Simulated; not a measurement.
# GaAs: O on a As site, part 2 of 3

What does O on a As site do to the electrons of GaAs? The defect is relaxed in a supercell and its densities are compared with the perfect crystal's.

DFT PBE, scalar-relativistic, plane waves, PAW.

### Step 4. The neutral defect

input.yaml reads:

```yaml
crystal:
  lattice:
    - [0.0, 8.48055, 8.48055]
    - [8.48055, 0.0, 8.48055]
    - [8.48055, 8.48055, 0.0]
  atoms:
    - { symbol: Ga, position: [0.0107669321, 0.0107911741, 0.0106010921], spin: 0.2 }
    - { symbol: Ga, position: [0.0107452119, 0.0107771536, 0.3010608578], spin: 0.2 }
    - { symbol: Ga, position: [0.0008872017, 0.0009255622, 0.6656805375] }
    - { symbol: Ga, position: [0.0107489075, 0.3011587838, 0.0106485168], spin: 0.2 }
    - { symbol: Ga, position: [0.0022064896, 0.3320542086, 0.3318266667] }
    - { symbol: Ga, position: [0.002205425, 0.3320286694, 0.6670975815] }
    - { symbol: Ga, position: [0.0008613557, 0.6658845892, 0.0007345239] }
    - { symbol: Ga, position: [0.0022225844, 0.6672604382, 0.331818672] }
    - { symbol: Ga, position: [0.0008818924, 0.6658555907, 0.6656866879] }
    - { symbol: Ga, position: [0.3012006787, 0.0107912707, 0.0105789711], spin: 0.2 }
    - { symbol: Ga, position: [0.3319831723, 0.0022630145, 0.3318345291] }
    - { symbol: Ga, position: [0.3319762732, 0.002267601, 0.6670704588] }
    - { symbol: Ga, position: [0.3319722437, 0.332046475, 0.0020600328] }
    - { symbol: Ga, position: [0.3333554073, 0.3333903909, 0.333210315] }
    - { symbol: Ga, position: [0.3319676745, 0.3320324247, 0.6670938963] }
    - { symbol: Ga, position: [0.3319822309, 0.6672729879, 0.0020554567] }
    - { symbol: Ga, position: [0.331992604, 0.6672707363, 0.331823979] }
    - { symbol: Ga, position: [0.3331615598, 0.6667923246, 0.6666013391] }
    - { symbol: Ga, position: [0.665823332, 0.0009507275, 0.0007384764] }
    - { symbol: Ga, position: [0.6672326043, 0.0022649825, 0.3318239906] }
    - { symbol: Ga, position: [0.6658322416, 0.0009330687, 0.665667612] }
    - { symbol: Ga, position: [0.6672233333, 0.332031879, 0.0020750884] }
    - { symbol: Ga, position: [0.6672175512, 0.332039995, 0.3318272457] }
    - { symbol: Ga, position: [0.6667597761, 0.3332034409, 0.6665921364] }
    - { symbol: Ga, position: [0.665827069, 0.6658774687, 0.0007339431] }
    - { symbol: Ga, position: [0.6667491412, 0.6668018918, 0.3330068498] }
    - { symbol: Ga, position: [0.6667542389, 0.6667990515, 0.6665990201] }
    - { symbol: O, position: [0.0833379986, 0.0834495429, 0.0831806419], spin: 0.2 }
    - { symbol: As, position: [0.0821201234, 0.0821853358, 0.4120211269] }
    - { symbol: As, position: [0.0821201992, 0.0821704744, 0.7568737214] }
    - { symbol: As, position: [0.08210236, 0.4122237575, 0.0819896741] }
    - { symbol: As, position: [0.0830963928, 0.4168051623, 0.416657872] }
    - { symbol: As, position: [0.0821084848, 0.4121857956, 0.7569050666] }
    - { symbol: As, position: [0.0821257816, 0.7570394783, 0.0819802632] }
    - { symbol: As, position: [0.0821325722, 0.7570195411, 0.4120273509] }
    - { symbol: As, position: [0.0828087737, 0.7502387838, 0.7500721845] }
    - { symbol: As, position: [0.4121528004, 0.0821870194, 0.0819914375] }
    - { symbol: As, position: [0.4167715042, 0.083146123, 0.416637749] }
    - { symbol: As, position: [0.4121601605, 0.0821745213, 0.7568520777] }
    - { symbol: As, position: [0.4167601949, 0.4168196535, 0.0829745955] }
    - { symbol: As, position: [0.4167586434, 0.4168133424, 0.4166550067] }
    - { symbol: As, position: [0.4161667328, 0.4161937248, 0.7504216602] }
    - { symbol: As, position: [0.4121681705, 0.7570314467, 0.0819832317] }
    - { symbol: As, position: [0.4161492972, 0.750597788, 0.416031246] }
    - { symbol: As, position: [0.4161583538, 0.7505962628, 0.7504099255] }
    - { symbol: As, position: [0.7570099703, 0.0821764882, 0.0819924959] }
    - { symbol: As, position: [0.7570048742, 0.0821762193, 0.4120136189] }
    - { symbol: As, position: [0.7502052088, 0.0828588508, 0.7500693431] }
    - { symbol: As, position: [0.7569867974, 0.4122196063, 0.0819965511] }
    - { symbol: As, position: [0.750539942, 0.4162135592, 0.4160202018] }
    - { symbol: As, position: [0.750534716, 0.4162018921, 0.7504310072] }
    - { symbol: As, position: [0.7501827749, 0.750266818, 0.0826834018] }
    - { symbol: As, position: [0.750547052, 0.7505947747, 0.4160277299] }
    - { symbol: As, position: [0.7502018103, 0.75024596, 0.7500690862] }
magnetization:
  spin_polarized: true
basis:
  ecutwfc: 420
  fft_grid_basis: typed
kpoints:
  mp_grid: { grid: [1, 1, 1] }
hamiltonian:
  xc: pbe
  pseudopotentials: { kind: paw }
scf:
  occupations: { method: gaussian, width: 0.05 }
output:
  forces: true
  stress: false
  eigenvalues: true
  bader: true
  write_density: true
  volumetric_format: npy
  populations: true
```

On the command line:

```
dft run input.yaml --threads 8 --pin off --max-ram 16384MiB --backend cpu --events-out ev --progress --plain --runs-dir out
```

Output:

```text
Warning: RAYON_NUM_THREADS=8 ignored (pool sized by the plan → 8); use --threads N
Engine: dft, x86_64-unknown-linux-gnu
Pseudopotentials: kind: paw
Pseudopotential: Ga, paw, valence charge 13, recommended cutoff 420 eV (normal), Ga.paw
Pseudopotential: O, paw, valence charge 6, recommended cutoff 420 eV (normal), O.paw
Pseudopotential: As, paw, valence charge 15, recommended cutoff 420 eV (normal), As.paw
Functional definition: PBE
  parameter kappa = 0.804
  parameter beta = 0.06672455060314922
  exchange = pbe_x(kappa = kappa, mu = beta*pi^2/3)
  correlation = pbe_c(beta = beta)
Crystal: 54 atoms, lattice volume = 1219.838 Å³
Basis set: ecut = 420 eV, 23829 PW (Γ), exchange–correlation on 162×162×162 points (8 copies of the dense FFT grid, shifted against one another)
Bands: 449, of which v1, the nominal top of the filled ones, is band 374 counted from 1 (373 counted from 0)
Symmetry: 1 space group operations
Space group: P1 (ITA 1), of the structure as read, at distance tolerance 1.1e-4 Å
Magnetic group: BNS 1.1 (UNI 1), of the structure as read, at distance tolerance 1.1e-4 Å
k-points: 1
Non-local potential: Ga, projectors of the file, l = 0: 2, l = 1: 2, l = 2: 3, l = 3: 1
Non-local potential: O, projectors of the file, l = 0: 2, l = 1: 2, l = 2: 1
Non-local potential: As, projectors of the file, l = 0: 2, l = 1: 2, l = 2: 3, l = 3: 1
PAW form: soft (Blöchl's): semilocal exchange-correlation on the pseudo side does not see the compensation charge
PAW one-centre angular grid: Ga, 590 points (default); XC on 64 Gauss nodes
PAW one-centre angular grid: O, 110 points (default); XC on 64 Gauss nodes
PAW one-centre angular grid: As, 590 points (default); XC on 64 Gauss nodes
Initial density: superposition of atomic densities (chi_scale 0.1, normalization cell, long waves kept (reshape's long-wave potential 0.56 eV rms))
Starting moments: Σ|m| = 1 μB on 5 of 54 sites
Initial wavefunctions: pseudopotential atomic-orbital guess
Functional: x = pbe(κ = 0.804, μ = 0.2195149727645171), c = pbe(β = 0.06672455060314922)
SCF iter   1: F=—  HF=-228985.864736 eV  |F-HF|=—  |Δ(HF+E_count)|=         —  Δρ=3.33e-2 (↑3.03e-2 ↓3.33e-2)  dr2=1.07e2  dr2_m=3.57e-1  M=1.000 μB ∫|m|=1.029 μB  β_m=0.30  ethr=3.10e-3  ⟨swp⟩=6.0  Hψ=3381  notcnv=0
preconditioner: auto → Resta (q_TF=auto, 2.514 Å⁻¹)  ε∞=3.8  [insulator: Δε(μ)=0.321 eV  Ē_g=14.091 eV  σ=0.050 eV  W_gap=0.66  n_scr=330 (ndim 8)  ℏωp=23.5 eV  f_vac=0.001  D(μ)=30.85/eV (n_scr^D=180)  ε∞_Penn≈3.8]
spin=Collinear: Resta preconditioning applied to the charge; magnetization (m = ρ↑ − ρ↓) channel mixes plain (no charge-response kernel on spin).
SCF iter   2: F=—  HF=-228974.689894 eV  |F-HF|=—  |Δ(HF+E_count)|=    1.12e1  Δρ=1.93e-2 (↑1.71e-2 ↓1.93e-2)  dr2=1.62e1  dr2_m=2.05e-1  M=0.127 μB ∫|m|=0.168 μB  β_m=0.30  ethr=3.10e-3  ⟨swp⟩=4.0  Hψ=1698  notcnv=0  defer=134
SCF iter   3: F=—  HF=-228972.554888 eV  |F-HF|=—  |Δ(HF+E_count)|=    2.14e0  Δρ=1.23e-2 (↑1.15e-2 ↓1.23e-2)  dr2=7.28e0  dr2_m=1.03e-1  M=0.124 μB ∫|m|=0.160 μB  β_m=0.30  ethr=2.16e-3  ⟨swp⟩=2.0  Hψ=1538  notcnv=0  defer=134
[... 5 lines left out ...]
spin-set hold released at iteration 7 (site moments contracting): the magnetisation degrees of freedom join the quasi-Newton model from the next iteration; the mixer history was flushed
[... 4 lines left out ...]
SCF iter  12: F=—  HF=-228971.435328 eV  |F-HF|=—  |Δ(HF+E_count)|=   5.42e-4  Δρ=1.33e-5 (↑1.19e-5 ↓1.33e-5)  dr2=5.34e-6  dr2_m=2.94e-7  M=0.013 μB ∫|m|=0.014 μB  β_m=0.69  ethr=4.46e-9  ⟨swp⟩=2.0  Hψ=1252  notcnv=0  defer=134
SCF iter  13: F=—  HF=-228971.435326 eV  |F-HF|=—  |Δ(HF+E_count)|=   1.60e-6  Δρ=5.53e-6 (↑4.51e-6 ↓5.53e-6)  dr2=2.16e-7  dr2_m=2.41e-7  M=0.011 μB ∫|m|=0.012 μB  β_m=0.84  ethr=7.14e-10  ⟨swp⟩=2.0  Hψ=1251  notcnv=0  defer=134
SCF iter  14: F=-228971.435327 eV  HF=-228971.435327 eV  |F-HF|=2.04e-8  |Δ(HF+E_count)|=   8.04e-7  Δρ=2.60e-6 (↑2.60e-6 ↓2.40e-6)  dr2=3.46e-8  dr2_m=6.48e-8  M=0.006 μB ∫|m|=0.007 μB  ethr=1.34e-11  ⟨swp⟩=13.5  Hψ=4519  notcnv=0
SCF 1 converged in 14 iterations: F = -228971.435327 eV  dr2 = 3.46e-8
SCF converged after 14 iterations
Magnetization: 0.0064 μB (373.5032 up, 373.4968 down)
Absolute magnetization: 0.0069 μB (∫|ρ↑−ρ↓|, with the PAW one-centre terms)
Spin contamination: 0.0000 ħ² per cell (⟨S²⟩ above its minimum at these occupations)
Per-site moments (μB) at R_I (Å): [(2.7697741960280687e-6, 0.8798186171928306), (2.6580417526046126e-6, 0.8801063384208452), (6.39551586723165e-7, 1.0126299658674496), (2.7211136385114133e-6, 0.8794156925658494), (1.5613090360138017e-5, 1.0095761845148699), (1.5472412422582997e-5, 1.0096614681500296), (5.280060224397988e-7, 1.012549970667212), (1.554251621322793e-5, 1.0095826960699077), (7.02898259379507e-7, 1.0126229984981552), (2.7395902693056757e-6, 0.8800354953535346), (1.560258887419075e-5, 1.009597922070957), (1.5470033769314387e-5, 1.0096561863961786), (1.562270385804967e-5, 1.0096631312713633), (2.2141658055691044e-5, 1.0108032831471345), (1.5475177552854408e-5, 1.0096582394243816), (1.554346145940257e-5, 1.0096533318906338), (1.553582631519252e-5, 1.0095899124867833), (1.3294374517195144e-5, 1.0112761636928884), (5.284179759445756e-7, 1.0125786393809748), (1.554782592148229e-5, 1.009554820318529), (6.911163874864287e-7, 1.0126511923302892), (1.5571501177252362e-5, 1.0096514678753168), (1.5554869184511787e-5, 1.0095507688501997), (1.3315013690141652e-5, 1.0112430620757438), (5.902098520529085e-7, 1.0125609217939766), (1.340756135652285e-5, 1.0111576566392355), (1.3230794595430075e-5, 1.0113236648235382), (3.860011214922866e-5, 0.8794156925658494), (0.0001052758646347384, 1.0096783031523324), (0.00010555762585614339, 1.0096561863961786), (0.00010438726507605392, 1.0095761845148699), (0.00013137853273762498, 1.0108973863591808), (0.00010638767435785833, 1.0096695994351288), (0.00010444231321674722, 1.0095826960699077), (0.00010617803270816896, 1.0096656658219576), (0.00013437157618143968, 1.0112761636928884), (0.00010419189338336518, 1.009597922070957), (0.00013119482597256194, 1.0108378130009905), (0.00010615334041580337, 1.0096582394243816), (0.00013066794796422106, 1.0108032831471345), (0.0001317696972195209, 1.0109453102402477), (0.0001670694731270361, 1.0122493164447919), (0.00010503633856513493, 1.0095899124867833), (0.0001669290174044211, 1.0121565546262332), (0.00016713463313418664, 1.0122608206484482), (0.00010426830088899394, 1.009554820318529), (0.00010596350965183552, 1.009685175923238), (0.00013427064831878323, 1.0112430620757438), (0.00010505394778775083, 1.0095507688501997), (0.000166934488521972, 1.0121637835604544), (0.00016714174399775361, 1.0122660101303926), (0.00013380426021602018, 1.0111576566392355), (0.00016698084676118358, 1.0121614402919148), (0.0001346458200093293, 1.0113236648235382)]
Free energy (F): -228971.435327 eV
Harris-Foulkes:  -228971.435327 eV  (|F-HF|=2.04e-8)
Internal energy: -228971.382329 eV  (E = F + TS)
E sigma→0 (E₀):  -228971.408828 eV
Entropy (-TS):   -0.052998 eV (-0.981 meV/atom)
Fermi energy:    8.089685 eV
--- Per-component energies (eV) ---
  E_band       = -8200.498729
  E_kinetic    = 6014.459162
  E_local      = -104576.569624  (includes V_loc(G=0)·N_el)
  E_nonlocal   = -5895.781881
  E_hartree    = 52574.060396
  E_xc         = -3994.315213
  E_vxc        = -3716.910333  (∫ρ·V_xc dr)
  E_paw        = -101611.786838  (= ΣΔE_a)
  E_vpaw       = -5173.821914  (= ΣTr[D̂ρ^β])
  E_aug_tail   = -0.001302  (compensation charges beyond the density's cutoff)
  E_ewald      = -71481.447029
  E_smearing   = -0.052998  (= −TS)
  E_closure    = -0.000000  (closes the sum)
  Σ components = -228971.435327   (vs F -228971.435327, Δ=0.00e0)
--- Forces (eV/Å), atoms counted from 1 ---
  atom   1  Ga    -0.01109410    -0.01152366    -0.01219901
  atom   2  Ga     0.01047133     0.01101465    -0.01114371
  atom   3  Ga    -0.00020228     0.00001841    -0.00125417
  atom   4  Ga     0.01304895    -0.01296571     0.01276325
  atom   5  Ga     0.00039257     0.00005064    -0.00097863
  atom   6  Ga     0.00101338    -0.00047655    -0.00083005
  atom   7  Ga    -0.00024276    -0.00062887    -0.00015799
  atom   8  Ga     0.00175690    -0.00023973    -0.00060323
  atom   9  Ga     0.00119140     0.00047689     0.00005739
  atom  10  Ga    -0.01084163     0.01196858     0.01069793
  atom  11  Ga    -0.00038695     0.00056046    -0.00063260
  atom  12  Ga    -0.00035425     0.00164673    -0.00093334
  atom  13  Ga     0.00013334    -0.00030801     0.00026607
  atom  14  Ga     0.00061279    -0.00050715     0.00040231
  atom  15  Ga     0.00100075     0.00106700     0.00066846
  atom  16  Ga    -0.00060138    -0.00038671     0.00101075
  atom  17  Ga     0.00128331     0.00103128     0.00066476
  atom  18  Ga    -0.00010153     0.00070437     0.00005875
  atom  19  Ga    -0.00103469    -0.00022035    -0.00048050
  atom  20  Ga    -0.00034566     0.00157638    -0.00097119
  atom  21  Ga     0.00037859     0.00164943    -0.00016304
  atom  22  Ga    -0.00013796    -0.00075796     0.00088281
  atom  23  Ga     0.00108375     0.00144421     0.00053620
  atom  24  Ga     0.00078824     0.00009006     0.00052226
  atom  25  Ga     0.00021051     0.00019956     0.00112071
  atom  26  Ga     0.00127585     0.00048607    -0.00040950
  atom  27  Ga    -0.00013645     0.00007663    -0.00049404
  atom  28  O     -0.00079810     0.00169253    -0.00100136
  atom  29  As    -0.00097779    -0.00084869    -0.00050378
  atom  30  As     0.00068873     0.00086259     0.00002404
  atom  31  As    -0.00210632    -0.00012293    -0.00111670
  atom  32  As     0.00087179    -0.00172618    -0.00122717
  atom  33  As     0.00008052     0.00112332    -0.00090699
  atom  34  As     0.00177021    -0.00039899     0.00157421
  atom  35  As     0.00078673    -0.00209030     0.00181103
  atom  36  As     0.00175546    -0.00296764    -0.00174587
  atom  37  As    -0.00121306    -0.00122729    -0.00124673
  atom  38  As    -0.00205456     0.00104054    -0.00147711
  atom  39  As     0.00079516     0.00037643    -0.00093512
  atom  40  As    -0.00184333    -0.00124092     0.00093360
  atom  41  As     0.00092593     0.00102826     0.00135273
  atom  42  As     0.00005271    -0.00105947    -0.00208400
  atom  43  As     0.00205262    -0.00200131     0.00074649
  atom  44  As    -0.00083733    -0.00254060     0.00005655
  atom  45  As     0.00203077    -0.00027699    -0.00011991
  atom  46  As    -0.00091519     0.00094238     0.00145138
  atom  47  As    -0.00090571     0.00027469     0.00094411
  atom  48  As    -0.00280882     0.00165523    -0.00259379
  atom  49  As    -0.00250047     0.00156240     0.00062123
  atom  50  As    -0.00237813    -0.00005855    -0.00029328
  atom  51  As    -0.00039050     0.00161260     0.00030730
  atom  52  As    -0.00261303    -0.00281804     0.00229629
  atom  53  As    -0.00066175    -0.00033253     0.00227457
  atom  54  As     0.00203131     0.00149265     0.00245794
  max |Σ_I F_I| component: 2.80e-7 eV/Å
--- Band table (eV) ---
[... 2 lines left out ...]
--- Löwdin populations: 54 sites ---
  site symbol       q [e]    m [muB]
     0     Ga     12.7579    -0.0000
     1     Ga     12.7581    -0.0000
     2     Ga     12.9176    -0.0000
     3     Ga     12.7576    -0.0000
     4     Ga     12.8950     0.0000
     5     Ga     12.8950     0.0000
     6     Ga     12.9175    -0.0000
     7     Ga     12.8950     0.0000
     8     Ga     12.9176    -0.0000
     9     Ga     12.7580    -0.0000
    10     Ga     12.8950     0.0000
    11     Ga     12.8950     0.0000
    12     Ga     12.8950     0.0000
    13     Ga     12.8856     0.0000
    14     Ga     12.8950     0.0000
    15     Ga     12.8950     0.0000
    16     Ga     12.8950     0.0000
    17     Ga     12.8918    -0.0000
    18     Ga     12.9176    -0.0000
    19     Ga     12.8950     0.0000
    20     Ga     12.9176    -0.0000
    21     Ga     12.8950     0.0000
    22     Ga     12.8950     0.0000
    23     Ga     12.8918    -0.0000
    24     Ga     12.9175    -0.0000
    25     Ga     12.8918    -0.0000
    26     Ga     12.8918    -0.0000
    27      O      6.6260     0.0000
    28     As     15.0619     0.0002
    29     As     15.0619     0.0002
    30     As     15.0620     0.0002
    31     As     15.0621     0.0002
    32     As     15.0619     0.0002
    33     As     15.0619     0.0002
    34     As     15.0618     0.0002
    35     As     15.0522     0.0003
    36     As     15.0619     0.0002
    37     As     15.0621     0.0002
    38     As     15.0618     0.0002
    39     As     15.0621     0.0002
    40     As     15.0621     0.0002
    41     As     15.0617     0.0003
    42     As     15.0619     0.0002
    43     As     15.0617     0.0003
    44     As     15.0617     0.0003
    45     As     15.0619     0.0002
    46     As     15.0618     0.0002
    47     As     15.0522     0.0003
    48     As     15.0619     0.0002
    49     As     15.0617     0.0003
    50     As     15.0617     0.0003
    51     As     15.0523     0.0003
    52     As     15.0617     0.0003
    53     As     15.0522     0.0003
  spilling = 0.001438 (of n_electrons = 747.000000)
--- Bader charges: 54 sites ---
  site symbol  charge [e]  shift [e]    m [muB]
     0     Ga      0.8578     0.0007     0.0000
     1     Ga      0.8574     0.0007     0.0000
     2     Ga      0.7241     0.0004     0.0000
     3     Ga      0.8581     0.0007     0.0000
     4     Ga      0.7554     0.0007     0.0000
     5     Ga      0.7554     0.0007     0.0000
     6     Ga      0.7242     0.0004     0.0000
     7     Ga      0.7554     0.0007     0.0000
     8     Ga      0.7241     0.0004     0.0000
     9     Ga      0.8575     0.0007     0.0000
    10     Ga      0.7554     0.0007     0.0000
    11     Ga      0.7554     0.0007     0.0000
    12     Ga      0.7554     0.0007     0.0000
    13     Ga      0.7645     0.0008     0.0000
    14     Ga      0.7553     0.0007     0.0000
    15     Ga      0.7554     0.0007     0.0000
    16     Ga      0.7553     0.0007     0.0000
    17     Ga      0.7636     0.0007     0.0000
    18     Ga      0.7242     0.0004     0.0000
    19     Ga      0.7554     0.0007     0.0000
    20     Ga      0.7240     0.0004     0.0000
    21     Ga      0.7554     0.0007     0.0000
    22     Ga      0.7553     0.0007     0.0000
    23     Ga      0.7636     0.0007     0.0000
    24     Ga      0.7242     0.0004     0.0000
    25     Ga      0.7636     0.0007     0.0000
    26     Ga      0.7636     0.0007     0.0000
    27      O     -1.2320     0.0028     0.0000
    28     As     -0.7370     0.0004     0.0003
    29     As     -0.7369     0.0004     0.0003
    30     As     -0.7370     0.0004     0.0003
    31     As     -0.7578     0.0007     0.0003
    32     As     -0.7369     0.0004     0.0003
    33     As     -0.7370     0.0004     0.0003
    34     As     -0.7369     0.0004     0.0003
    35     As     -0.7485     0.0007     0.0004
    36     As     -0.7370     0.0004     0.0003
    37     As     -0.7578     0.0007     0.0003
    38     As     -0.7369     0.0004     0.0003
    39     As     -0.7578     0.0007     0.0003
    40     As     -0.7578     0.0007     0.0003
    41     As     -0.7597     0.0006     0.0004
    42     As     -0.7370     0.0004     0.0003
    43     As     -0.7597     0.0006     0.0004
    44     As     -0.7597     0.0006     0.0004
    45     As     -0.7370     0.0004     0.0003
    46     As     -0.7369     0.0004     0.0003
    47     As     -0.7485     0.0007     0.0003
    48     As     -0.7370     0.0004     0.0003
    49     As     -0.7597     0.0006     0.0004
    50     As     -0.7597     0.0006     0.0004
    51     As     -0.7485     0.0007     0.0003
    52     As     -0.7597     0.0006     0.0004
    53     As     -0.7484     0.0007     0.0004
  estimated error of the sums over rays = 5.0e-4 e
```

Run time: 3 min. Hardware: 8 threads of Intel Xeon Platinum 8259CL at 2.50GHz (Skylake/Cascade Lake), shared host; peak memory 3.3 GiB.

Density of the defect cell less that of the perfect one in a lattice plane of the grid's cell (edges 11.99 and 11.99 Å, at 0.082 of the third edge), which holds O and As.

Values in e/Å³, 12 rows by 12 columns:
```
  0.00   0.07  -0.03   0.08  -0.01  -0.03  -0.01   0.00   0.01   0.00   0.00  -0.02
  0.03   0.15   0.01   0.01   0.11   0.06  -0.01   0.00   0.00   0.00   0.00   0.00
 -0.02  -1.03   0.03   0.01   0.03  -0.96  -0.03   0.00   0.00   0.01   0.00   0.00
  0.01  -0.12  -0.07   0.02   0.03  -0.08  -0.09   0.00   0.01   0.00   0.00   0.00
  0.01   0.00  -0.01   0.00   0.01   0.00  -0.01   0.00   0.01   0.00   0.00   0.00
 -0.02  -0.10  -0.01   0.00   0.00   0.00   0.00  -0.01  -0.09  -0.03  -0.01  -0.01
  0.04  -0.57  -0.08   0.00   0.00   0.00   0.00   0.00  -0.08  -1.01   0.06  -0.03
 -0.03   0.13   0.03   0.02   0.02   0.00   0.00   0.01   0.03   0.03   0.11  -0.01
  0.62   0.06   0.01   0.02   0.02   0.00   0.00   0.00   0.02   0.01   0.01   0.08
 -0.17  -0.19  -0.04   0.01   0.03  -0.08  -0.01  -0.01  -0.07   0.03   0.01  -0.03
 -0.15 -20.13  -0.19   0.06   0.13  -0.56  -0.10   0.00  -0.12  -1.07   0.16   0.07
  0.61  -0.15  -0.16   0.62  -0.03   0.04  -0.02   0.00   0.01  -0.02   0.03   0.00
```
Columns run along the first of these edges and rows up along the second, over one cell in 12 and 12 even steps from the bottom left corner. Atoms in the plane (fractional): O at (0.08, 0.08), As at (0.08, 0.41), As at (0.08, 0.76), As at (0.41, 0.08), As at (0.42, 0.42), As at (0.41, 0.76), As at (0.76, 0.08), As at (0.76, 0.41), As at (0.75, 0.75).

(Continued in part 3 of 3.)
